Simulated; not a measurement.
## Molecular dynamics of Mg3In8Se16

Input:

```yaml
crystal:
  lattice:
    - [7.090655, 0.0, 0.0]
    - [0.002405, 8.197092, 0.0]
    - [1.200413, 2.088972, 13.492199]
  atoms:
    - { symbol: Mg, position: [0.80868518, 0.57301904, 0.01866233] }
    - { symbol: Mg, position: [0.29663453, 0.40042255, 1.03027431] }
    - { symbol: Mg, position: [0.16135295, 0.24293239, 0.68329634] }
    - { symbol: In, position: [0.80805899, 0.1550267, 0.99220794] }
    - { symbol: In, position: [0.81096221, 0.30607597, 0.32660924] }
    - { symbol: In, position: [0.33846129, 0.50450166, 0.29147206] }
    - { symbol: In, position: [0.27817562, 0.92781295, -0.0073854] }
    - { symbol: In, position: [0.09889071, 0.7214729, 0.71527213] }
    - { symbol: In, position: [0.33741966, 0.01161899, 0.29050226] }
    - { symbol: In, position: [0.62637319, 0.93316955, 0.73549894] }
    - { symbol: In, position: [0.6341562, 0.47864293, 0.6871685] }
    - { symbol: Se, position: [0.81484937, 0.7655082, 0.59587511] }
    - { symbol: Se, position: [1.00209128, 0.80034142, 0.13694221] }
    - { symbol: Se, position: [0.80126179, 0.2071778, 0.62810037] }
    - { symbol: Se, position: [0.94541097, 0.32940469, 0.12577123] }
    - { symbol: Se, position: [0.09832446, 0.18397613, 0.87627461] }
    - { symbol: Se, position: [0.30435847, 0.51869152, 0.60019439] }
    - { symbol: Se, position: [0.15136965, 0.24953183, 0.39134217] }
    - { symbol: Se, position: [0.486883, 0.58199989, 0.11934183] }
    - { symbol: Se, position: [0.087045, 0.67495367, 0.90049305] }
    - { symbol: Se, position: [0.315177, 0.94265599, 0.64744459] }
    - { symbol: Se, position: [0.10244471, 0.73860627, 0.29071589] }
    - { symbol: Se, position: [0.43212238, 0.08956959, 0.10016405] }
    - { symbol: Se, position: [0.62646921, 0.89238712, 0.92346124] }
    - { symbol: Se, position: [0.68454522, 0.02293062, 0.32322298] }
    - { symbol: Se, position: [0.60481137, 0.42249629, 0.87304571] }
    - { symbol: Se, position: [0.59935671, 0.51891796, 0.41359835] }
basis:
  ecutwfc: 420.0
kpoints:
  mp_grid: { grid: [1, 1, 1] }
hamiltonian:
  xc: pbe
scf:
  occupations: { method: fermi_dirac, width: 0.05 }
  lower_state_search: "off"
md:
  timestep: 2
  n_steps: 400
  ensemble: nvt_nose_hoover
  temperature: 800.0
  initial_velocities: maxwell_boltzmann
  seed: 579735
  nose_hoover: { tau: 200.0, chain_length: 1 }
```

Launched with:

```bash
$ dft run input.yaml --threads 4 --pin off --max-ram 10240MiB --backend cpu --events-out ev --progress --plain --runs-dir out
```

It goes on from the last frame of an earlier run, with new velocities.

Output, in part (step lines):

```
md step     0: t =     0.00 fs  T =   800.0 K  F+E_penalty+E_count = -138070.78737388 eV  E_kin = 2.688608 eV  conserved = -138068.09876591 eV  (10 SCF iters)
md step     1: t =     2.00 fs  T =   815.0 K  F+E_penalty+E_count = -138070.83774120 eV  E_kin = 2.738964 eV  conserved = -138068.09877554 eV  (8 SCF iters)
md step     2: t =     4.00 fs  T =   829.9 K  F+E_penalty+E_count = -138070.88783088 eV  E_kin = 2.789032 eV  conserved = -138068.09878593 eV  (8 SCF iters)
md step     3: t =     6.00 fs  T =   844.6 K  F+E_penalty+E_count = -138070.93749740 eV  E_kin = 2.838654 eV  conserved = -138068.09879769 eV  (8 SCF iters)
md step     4: t =     8.00 fs  T =   859.2 K  F+E_penalty+E_count = -138070.98662334 eV  E_kin = 2.887702 eV  conserved = -138068.09881001 eV  (8 SCF iters)
md step     5: t =    10.00 fs  T =   873.6 K  F+E_penalty+E_count = -138071.03512321 eV  E_kin = 2.936085 eV  conserved = -138068.09881737 eV  (5 SCF iters)
md step     6: t =    12.00 fs  T =   887.8 K  F+E_penalty+E_count = -138071.08296899 eV  E_kin = 2.983764 eV  conserved = -138068.09881761 eV  (4 SCF iters)
md step     7: t =    14.00 fs  T =   901.8 K  F+E_penalty+E_count = -138071.13020867 eV  E_kin = 3.030773 eV  conserved = -138068.09881429 eV  (4 SCF iters)
[... lines left out ...]
md step   400: t =   800.00 fs  T =   884.7 K  F+E_penalty+E_count = -138070.61531483 eV  E_kin = 2.973259 eV  conserved = -138068.09791383 eV  (8 SCF iters)
```

The steps, from the saved trajectory:

```
time (fs)  T (K)  potential energy less start (eV)  conserved less start (meV/atom)
        0    800                             0.000                             0.00
       26    981                            -0.612                            -0.01
       52    902                            -0.374                             0.00
       78    719                             0.208                             0.00
      104    698                             0.261                             0.02
      130    864                            -0.313                            -0.01
      156    884                            -0.403                            -0.01
      182    806                            -0.174                             0.00
      208    747                            -0.001                             0.00
      234    828                            -0.297                             0.00
      260    889                            -0.534                             0.00
      286    828                            -0.368                             0.00
      312    713                            -0.021                             0.01
      338    676                             0.076                            -0.01
      364    676                             0.066                             0.02
      390    817                            -0.414                            -0.02
      416    737                            -0.148                             0.01
      442    793                            -0.337                            -0.01
      468    618                             0.257                             0.01
      494    683                             0.055                            -0.01
      520    701                             0.030                             0.00
      546    711                             0.039                            -0.01
      572    758                            -0.064                             0.01
      598    800                            -0.145                            -0.01
      624    687                             0.299                             0.02
      650    786                             0.029                            -0.03
      676    766                             0.176                             0.02
      702    805                             0.129                            -0.01
      728    756                             0.371                             0.01
      754    863                             0.097                             0.01
      780    961                            -0.142                             0.00
```

All steps were run. The conserved energy stayed within 0.04 meV per atom of its start (net change 0.032 meV per atom), so the integration is sound. A run of 0.8 ps of so small a system gives no equilibrium averages. Limits of this set-up: coarse k mesh, no spin, though dangling bonds at a vacancy may carry it, a small cell, in which the defect meets its images.

Mean squared displacements from the first frame to the last, about the centre of mass: Mg 0.68 Å², In 0.61 Å², Se 0.58 Å².

Last frame:

```xyz
27
Lattice="7.0907 0.0000 0.0000 0.0024 8.1971 0.0000 1.2004 2.0890 13.4922" Properties=species:S:1:pos:R:3
Mg 5.274 5.311 -0.287
Mg 3.142 4.963 13.528
Mg 1.302 3.105 9.716
In 6.546 3.268 13.570
In 6.991 3.078 4.211
In 3.398 5.438 3.773
In 1.926 7.026 0.281
In 1.169 7.156 9.384
In 3.608 1.453 4.149
In 4.983 9.125 9.401
In 4.671 5.101 9.194
Se 5.989 6.986 7.893
Se 7.534 7.086 2.420
Se 6.097 2.912 8.448
Se 6.553 3.166 1.412
Se 1.633 2.639 12.295
Se 2.103 5.107 8.340
Se 2.319 3.326 5.313
Se 3.545 5.027 1.337
Se 1.612 6.986 12.116
Se 2.346 9.187 8.544
Se 1.699 7.558 4.186
Se 3.192 1.109 1.419
Se 5.173 9.378 11.864
Se 5.751 0.920 5.426
Se 5.003 4.891 11.934
Se 5.736 5.287 5.016
```

The run took 9.5 min on 4 threads of Intel(R) Xeon(R) 6975P-C (Granite Rapids), on a shared host, peak memory 1.1 GiB.
